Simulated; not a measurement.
# CdTe: stress in a strained cell

Aim: deform CdTe (equal xx and yy strain of +3 %) and compute stress, forces and field gradients with LAPW, PAW and all-electron datasets made for the crystal.

Method: DFT PBE, scalar-relativistic.

### 1 The structure to begin with

It takes space group P3_121 (No. 152, trigonal). Conventional cell: a = 4.625 Å, b = 4.625 Å, c = 10.500 Å, α = 90.00°, β = 90.00°, γ = 120.00°. Around Cd (site symmetry 2) lie 4 Te at 2.89 to 2.91 Å. Around Te (site symmetry 2) lie 4 Cd at 2.89 to 2.91 Å.

Coordinates:

```cif
data_structure
_symmetry_space_group_name_H-M 'P3_121'
_symmetry_Int_Tables_number 152
_cell_length_a 4.6247
_cell_length_b 4.6247
_cell_length_c 10.5000
_cell_angle_alpha 90.000
_cell_angle_beta 90.000
_cell_angle_gamma 120.000
_cell_volume 194.48
loop_
_atom_site_label
_atom_site_type_symbol
_atom_site_symmetry_multiplicity
_atom_site_Wyckoff_symbol
_atom_site_fract_x
_atom_site_fract_y
_atom_site_fract_z
_atom_site_occupancy
Cd1 Cd 3 a 0.00000 0.49363 0.66667 1
Te1 Te 3 b 0.00000 0.49712 0.16667 1
```

The file gives the conventional cell by its symmetry; the runs use the cell typed in the input.

Atoms are numbered in the order of the input: Cd1, Cd2, Cd3, Te4, Te5, Te6.

### 2 The deformed structure

Space group P3_121 before, P3_121 after.

### 3 Full-potential LAPW

Input file input.yaml:

```yaml
crystal:
  lattice:
    - [4.7634084984, 0.0, 0.0]
    - [-2.3817042492, 4.1252327683, 0.0]
    - [0.0, 0.0, 10.499976]
  atoms:
    - { symbol: Cd, position: [0.0, 0.493627, 0.6666666667] }
    - { symbol: Cd, position: [0.506373, 0.506373, 0.0] }
    - { symbol: Cd, position: [0.493627, 0.0, 0.3333333333] }
    - { symbol: Te, position: [0.0, 0.497123, 0.1666666667] }
    - { symbol: Te, position: [0.502877, 0.502877, 0.5] }
    - { symbol: Te, position: [0.497123, 0.0, 0.8333333333] }
kpoints:
  mp_grid: { grid: [9, 9, 4] }
  band_path:
    path:
      - [0.0, 0.0, 0.0]
      - [0.5, 0.0, 0.0]
      - [0.3333333333, 0.3333333333, 0.0]
      - [0.0, 0.0, 0.0]
      - [0.0, 0.0, 0.5]
      - [0.5, 0.0, 0.5]
      - [0.3333333333, 0.3333333333, 0.5]
      - [0.0, 0.0, 0.5]
      - [0.5, 0.0, 0.5]
    npoints: 5
scf:
  occupations: { method: fermi_dirac, width: 0.03 }
hamiltonian:
  xc: pbe
  pseudopotentials: { kind: all_electron, lapw: { basis_error: 0.0005 } }
output:
  forces: true
  stress: true
  eigenvalues: true
```

Run with:

```sh
$ dft run input.yaml --threads 2 --pin off --max-ram 6144MiB --backend cpu --events-out ev --progress --plain --runs-dir out
```

Output, shortened:

```text
LAPW: plane waves up to 7.952 Å⁻¹, error target 5.0e-4 eV per atom; small_component_spin mean_spin; Cd in spheres of 1.489 Å, 20 of its electrons in bands, Dirac shells []; Te in spheres of 1.460 Å, 24 of its electrons in bands, Dirac shells []
[...]
Pseudopotentials: kind: all_electron
Pseudopotential: Cd, LAPW, valence charge 20, Koelling and Harmon's equation, gaussian nucleus
Pseudopotential: Te, LAPW, valence charge 24, Koelling and Harmon's equation, gaussian nucleus
Functional definition: PBE
[...]
Crystal: 6 atoms, lattice volume = 206.326 Å³
Basis set: ecut = 240.90002277962526 eV, 1731 PW (Γ), exchange–correlation at level 2
Bands: 80, of which v1, the nominal top of the filled ones, is band 66 counted from 1 (65 counted from 0)
Symmetry: 6 space group operations
Space group: P3121 (ITA 152), of the structure as read, at distance tolerance 5.9e-5 Å
k-points: 43 of 324 (time reversal used)
[...]
SCF iter   1: F=—  HF=-1011362.290010 eV  |F-HF|=—  |Δ(HF+E_count)|=         —  Δρ=2.03e-2  dr2=2.14e0  ethr=1.62e-3  ⟨swp⟩=2.0  Hψ=21799  notcnv=0
[...]
the basis was enlarged: its passes take 383.3 KiB over the memory plan, 2 of 2 planned eigensolver slots
[...]
SCF iter   9: F=-1011361.473895 eV  HF=-1011361.473895 eV  |F-HF|=8.15e-10  |Δ(HF+E_count)|=   3.79e-7  Δρ=2.41e-6  dr2=1.97e-8  ethr=2.25e-10  ⟨swp⟩=3.0  Hψ=10402  notcnv=0
[...]
NSCF: frozen V_eff on 41 k-points
SCF converged after 9 iterations
Free energy (F): -1011361.473895 eV
[...]
E sigma→0 (E₀):  -1011361.473621 eV
Entropy (-TS):   -0.000549 eV (-0.092 meV/atom)
Fermi energy:    8.835323 eV
[...]
--- Forces (eV/Å), atoms counted from 1 ---
  atom   1  Cd    -0.00119732     0.00207382    -0.00000000
  atom   2  Cd    -0.00119732    -0.00207382     0.00000000
  atom   3  Cd     0.00239464    -0.00000000     0.00000000
  atom   4  Te    -0.00809471     0.01402045    -0.00000000
  atom   5  Te    -0.00809471    -0.01402045     0.00000000
  atom   6  Te     0.01618942    -0.00000000     0.00000000
[...]
--- Stress (GPa, compression-positive) ---
       -2.244828       0.000000      -0.000000
        0.000000      -2.244828      -0.000000
       -0.000000      -0.000000      -1.746330
  P = ⅓ Tr σ = -2.0787 GPa (-20.787 kbar)
--- Band table (eV; the first three rows and the last of 43) ---
[...]
```

Wall time 3.5 min (2 threads of Arm Neoverse V1, shared host); peak memory 1.2 GiB.


### 4 Frozen-core PAW

input.yaml: that of step 3 with these lines changed.

```diff
@@ -14,14 +14,2 @@
   mp_grid: { grid: [9, 9, 4] }
-  band_path:
-    path:
-      - [0.0, 0.0, 0.0]
-      - [0.5, 0.0, 0.0]
-      - [0.3333333333, 0.3333333333, 0.0]
-      - [0.0, 0.0, 0.0]
-      - [0.0, 0.0, 0.5]
-      - [0.5, 0.0, 0.5]
-      - [0.3333333333, 0.3333333333, 0.5]
-      - [0.0, 0.0, 0.5]
-      - [0.5, 0.0, 0.5]
-    npoints: 5
 scf:
@@ -30,3 +18,3 @@
   xc: pbe
-  pseudopotentials: { kind: all_electron, lapw: { basis_error: 0.0005 } }
+  pseudopotentials: { kind: paw }
 output:
@@ -35 +23,2 @@
   eigenvalues: true
+  efg: { contact_densities: true }
```

Run with:

```sh
$ dft run input.yaml --threads 2 --pin off --max-ram 6144MiB --backend cpu --events-out ev --progress --plain --runs-dir out
```

Output:

```text
Cd, Te: output.efg is read without spin–orbit coupling, which moves field gradients at and beside such atoms by some per cent and up to a factor of two; PAW files take it under magnetization.noncollinear and magnetization.spin_orbit
Engine: dft
Pseudopotentials: kind: paw
Pseudopotential: Cd, paw, valence charge 20, recommended cutoff 420 eV (normal)
Pseudopotential: Te, paw, valence charge 16, recommended cutoff 420 eV (normal)
Functional definition: PBE
  parameter kappa = 0.804
  parameter beta = 0.06672455060314922
  exchange = pbe_x(kappa = kappa, mu = beta*pi^2/3)
  correlation = pbe_c(beta = beta)
Crystal: 6 atoms, lattice volume = 206.326 Å³
Basis set: ecut = 420 eV, 4013 PW (Γ), exchange–correlation on 64×64×144 points (8 copies of the dense FFT grid, shifted against one another)
Bands: 65, of which v1, the nominal top of the filled ones, is band 54 counted from 1 (53 counted from 0)
Symmetry: 6 space group operations
Space group: P3121 (ITA 152), of the structure as read, at distance tolerance 5.9e-5 Å
k-points: 43 of 324 (time reversal used)
Non-local potential: Cd, projectors of the file, l = 0: 3, l = 1: 2, l = 2: 2, l = 3: 1
Non-local potential: Te, projectors of the file, l = 0: 2, l = 1: 2, l = 2: 2, l = 3: 2
PAW form: soft (Blöchl's): semilocal exchange-correlation on the pseudo side does not see the compensation charge
PAW one-centre angular grid: Cd, 590 points (default); XC on 64 Gauss nodes
PAW one-centre angular grid: Te, 590 points (default); XC on 64 Gauss nodes
Initial density: superposition of atomic densities (neutral atoms: chi_scale 0, normalization atom), corrected by the library's trained network
Initial wavefunctions: pseudopotential atomic-orbital guess
Functional: x = pbe(κ = 0.804, μ = 0.2195149727645171), c = pbe(β = 0.06672455060314922)
SCF iter   1: F=—  HF=-45705.280072 eV  |F-HF|=—  |Δ(HF+E_count)|=         —  Δρ=1.12e-3  dr2=4.20e-3  ethr=1.77e-3  ⟨swp⟩=7.2  Hψ=10722  notcnv=0  defer=19
preconditioner: auto → Resta (q_TF=auto, 2.449 Å⁻¹)  ε∞=4.1  [insulator: Δε(μ)=0.645 eV  Ē_g=10.731 eV  σ=0.030 eV  W_gap=0.74  n_scr=50 (ndim 8)  ℏωp=19.0 eV  f_vac=0.099  D(μ)=0.17/eV (n_scr^D=0)  ε∞_Penn≈4.1]
SCF iter   2: F=—  HF=-45705.280840 eV  |F-HF|=—  |Δ(HF+E_count)|=   7.68e-4  Δρ=6.72e-4  dr2=1.48e-3  ethr=3.88e-6  ⟨swp⟩=2.7  Hψ=4745  notcnv=0  defer=165
SCF iter   3: F=—  HF=-45705.281176 eV  |F-HF|=—  |Δ(HF+E_count)|=   3.36e-4  Δρ=2.52e-4  dr2=1.11e-4  ethr=1.37e-6  ⟨swp⟩=2.0  Hψ=3798  notcnv=0  defer=83
automatic band count: iteration 3 solves 63 bands in place of 65: the levels show a gap, and the empty bands left out lie too high to hold charge; the band table lists the bands solved (type scf.n_extra_bands for more)
SCF iter   4: F=—  HF=-45705.281143 eV  |F-HF|=—  |Δ(HF+E_count)|=   3.29e-5  Δρ=8.69e-5  dr2=1.58e-5  ethr=1.02e-7  ⟨swp⟩=2.2  Hψ=4600  notcnv=0  defer=83
SCF iter   5: F=—  HF=-45705.281282 eV  |F-HF|=—  |Δ(HF+E_count)|=   1.39e-4  Δρ=3.21e-5  dr2=2.42e-6  ethr=1.46e-8  ⟨swp⟩=2.0  Hψ=3796  notcnv=0  defer=83
SCF iter   6: F=—  HF=-45705.281283 eV  |F-HF|=—  |Δ(HF+E_count)|=   1.43e-6  Δρ=7.66e-6  dr2=1.79e-7  ethr=2.24e-9  ⟨swp⟩=2.0  Hψ=3766  notcnv=0  defer=83
SCF iter   7: F=-45705.281284 eV  HF=-45705.281284 eV  |F-HF|=1.34e-8  |Δ(HF+E_count)|=   1.58e-7  Δρ=3.83e-6  dr2=5.03e-8  ethr=9.26e-11  ⟨swp⟩=10.0  Hψ=10670  notcnv=0
SCF 1 converged in 7 iterations: F = -45705.281284 eV  dr2 = 5.03e-8
SCF converged after 7 iterations
Free energy (F): -45705.281284 eV
Harris-Foulkes:  -45705.281284 eV  (|F-HF|=1.34e-8)
Internal energy: -45705.280735 eV  (E = F + TS)
E sigma→0 (E₀):  -45705.281009 eV
Entropy (-TS):   -0.000549 eV (-0.091 meV/atom)
Fermi energy:    7.486199 eV
--- Per-component energies (eV) ---
  E_band       = -2376.459077
  E_kinetic    = 2050.536923
  E_local      = -15666.243102  (includes V_loc(G=0)·N_el)
  E_nonlocal   = -830.195133
  E_hartree    = 7902.673286
  E_xc         = -899.308180
  E_vxc        = -972.139100  (∫ρ·V_xc dr)
  E_paw        = -26238.567904  (= ΣΔE_a)
  E_vpaw       = -2763.771601  (= ΣTr[D̂ρ^β])
  E_aug_tail   = -0.000577  (compensation charges beyond the density's cutoff)
  E_ewald      = -12024.176050
  E_smearing   = -0.000549  (= −TS)
  E_closure    = -0.000000  (closes the sum)
  Σ components = -45705.281284   (vs F -45705.281284, Δ=0.00e0)
--- Forces (eV/Å), atoms counted from 1 ---
  atom   1  Cd    -0.00120490     0.00208695     0.00000000
  atom   2  Cd    -0.00120490    -0.00208695    -0.00000000
  atom   3  Cd     0.00240981     0.00000000    -0.00000000
  atom   4  Te    -0.00811295     0.01405203     0.00000000
  atom   5  Te    -0.00811295    -0.01405203     0.00000000
  atom   6  Te     0.01622589     0.00000000     0.00000000
  max |Σ_I F_I| component: 1.97e-17 eV/Å
--- Stress (GPa, compression-positive) ---
       -2.253704       0.000000      -0.000000
        0.000000      -2.253704       0.000000
       -0.000000       0.000000      -1.756278
  P = ⅓ Tr σ = -2.0879 GPa (-20.879 kbar)
--- PAW observables at the nuclei: V_zz in 10²¹ V/m², potentials from the cell's mean, atoms counted from 1 ---
  atom   1  Cd V_zz =    +6.244695   η = 0.6936   by run symmetry: allowed
            electrostatic potential = -7704.153519 V   contact ρ = 1035921.172088 e/Å³
  atom   2  Cd V_zz =    +6.244695   η = 0.6936   by run symmetry: allowed
            electrostatic potential = -7704.153519 V   contact ρ = 1035921.172088 e/Å³
  atom   3  Cd V_zz =    +6.244695   η = 0.6936   by run symmetry: allowed
            electrostatic potential = -7704.153519 V   contact ρ = 1035921.172082 e/Å³
  atom   4  Te V_zz =   -13.579871   η = 0.8542   by run symmetry: allowed
            electrostatic potential = -8646.291206 V   contact ρ = 1468730.600548 e/Å³
  atom   5  Te V_zz =   -13.579871   η = 0.8542   by run symmetry: allowed
            electrostatic potential = -8646.291206 V   contact ρ = 1468730.600548 e/Å³
  atom   6  Te V_zz =   -13.579871   η = 0.8542   by run symmetry: allowed
            electrostatic potential = -8646.291206 V   contact ρ = 1468730.600559 e/Å³
--- Band table (eV; the first three rows and the last of 43) ---
  k-point 0: bands = ["-94.7937", "-94.7937", "-94.7937", "-55.8688", "-55.8688", "-55.8688", "-55.8542", "-55.8542", "-55.8540", "-55.8450", "-55.8449", "-55.8449", "-28.6827", "-28.6827", "-28.6816", "-28.6800", "-28.6800", "-28.6800", "-28.6492", "-28.6492", "-28.6490", "-28.6265", "-28.6259", "-28.6259", "-28.6208", "-28.6202", "-28.6202", "-3.5938", "-3.0557", "-3.0557", "-0.8919", "-0.8919", "-0.7710", "-0.7546", "-0.7546", "-0.7268", "-0.7199", "-0.7005", "-0.7005", "-0.6869", "-0.6807", "-0.6807", "-0.6317", "-0.5369", "-0.5369", "3.8560", "3.8560", "5.6232", "6.8044", "6.8044", "6.8363", "6.8363", "7.0116", "7.1877", "7.4546", "9.6750", "9.6750", "11.1836", "11.1836", "12.1137", "12.1137", "13.2668", "13.5075"]
  k-point 1: bands = ["-94.7937", "-94.7937", "-94.7937", "-55.8688", "-55.8688", "-55.8688", "-55.8542", "-55.8541", "-55.8540", "-55.8450", "-55.8449", "-55.8449", "-28.6830", "-28.6824", "-28.6817", "-28.6801", "-28.6800", "-28.6800", "-28.6492", "-28.6491", "-28.6490", "-28.6264", "-28.6261", "-28.6257", "-28.6208", "-28.6204", "-28.6200", "-3.5503", "-3.2485", "-2.9044", "-0.9301", "-0.8375", "-0.7690", "-0.7679", "-0.7502", "-0.7366", "-0.7242", "-0.7090", "-0.6951", "-0.6945", "-0.6876", "-0.6624", "-0.6271", "-0.5824", "-0.4818", "3.3348", "4.6000", "5.7149", "6.3658", "6.3884", "6.8179", "6.8765", "6.9937", "7.1730", "8.1872", "9.3980", "9.8338", "10.6987", "11.8737", "11.9193", "12.6421", "12.7777", "13.1951"]
  k-point 2: bands = ["-94.7937", "-94.7937", "-94.7937", "-55.8688", "-55.8688", "-55.8688", "-55.8542", "-55.8541", "-55.8541", "-55.8450", "-55.8450", "-55.8449", "-28.6831", "-28.6820", "-28.6820", "-28.6801", "-28.6800", "-28.6800", "-28.6493", "-28.6491", "-28.6491", "-28.6263", "-28.6263", "-28.6257", "-28.6206", "-28.6206", "-28.6200", "-3.4273", "-3.4273", "-2.8466", "-0.9438", "-0.7803", "-0.7803", "-0.7741", "-0.7610", "-0.7610", "-0.7177", "-0.7177", "-0.6924", "-0.6920", "-0.6920", "-0.6556", "-0.6113", "-0.6113", "-0.4542", "3.1435", "5.4690", "5.4690", "5.9774", "5.9774", "6.8142", "6.9367", "6.9367", "7.3207", "8.9019", "8.9019", "9.9100", "10.5016", "12.1086", "12.1830", "12.6596", "12.6596", "13.3590"]
  k-point 42: bands = ["-94.7937", "-94.7937", "-94.7937", "-55.8688", "-55.8688", "-55.8688", "-55.8541", "-55.8541", "-55.8541", "-55.8450", "-55.8450", "-55.8450", "-28.6828", "-28.6828", "-28.6819", "-28.6799", "-28.6799", "-28.6798", "-28.6490", "-28.6490", "-28.6490", "-28.6264", "-28.6260", "-28.6260", "-28.6204", "-28.6201", "-28.6201", "-3.0238", "-3.0120", "-3.0120", "-0.8660", "-0.7481", "-0.7481", "-0.7370", "-0.7370", "-0.7343", "-0.7086", "-0.6749", "-0.6749", "-0.6570", "-0.6570", "-0.6444", "-0.4575", "-0.3029", "-0.3029", "2.9887", "3.9577", "3.9577", "5.0884", "5.0884", "5.2459", "5.2459", "6.1425", "6.8952", "9.8072", "9.8072", "10.1491", "11.3829", "11.7574", "11.7574", "12.2415", "13.4209", "13.5494"]
```

Wall time 23 s (2 threads of Arm Neoverse V1, shared host); peak memory 0.7 GiB.


[end of part 1 of 2]
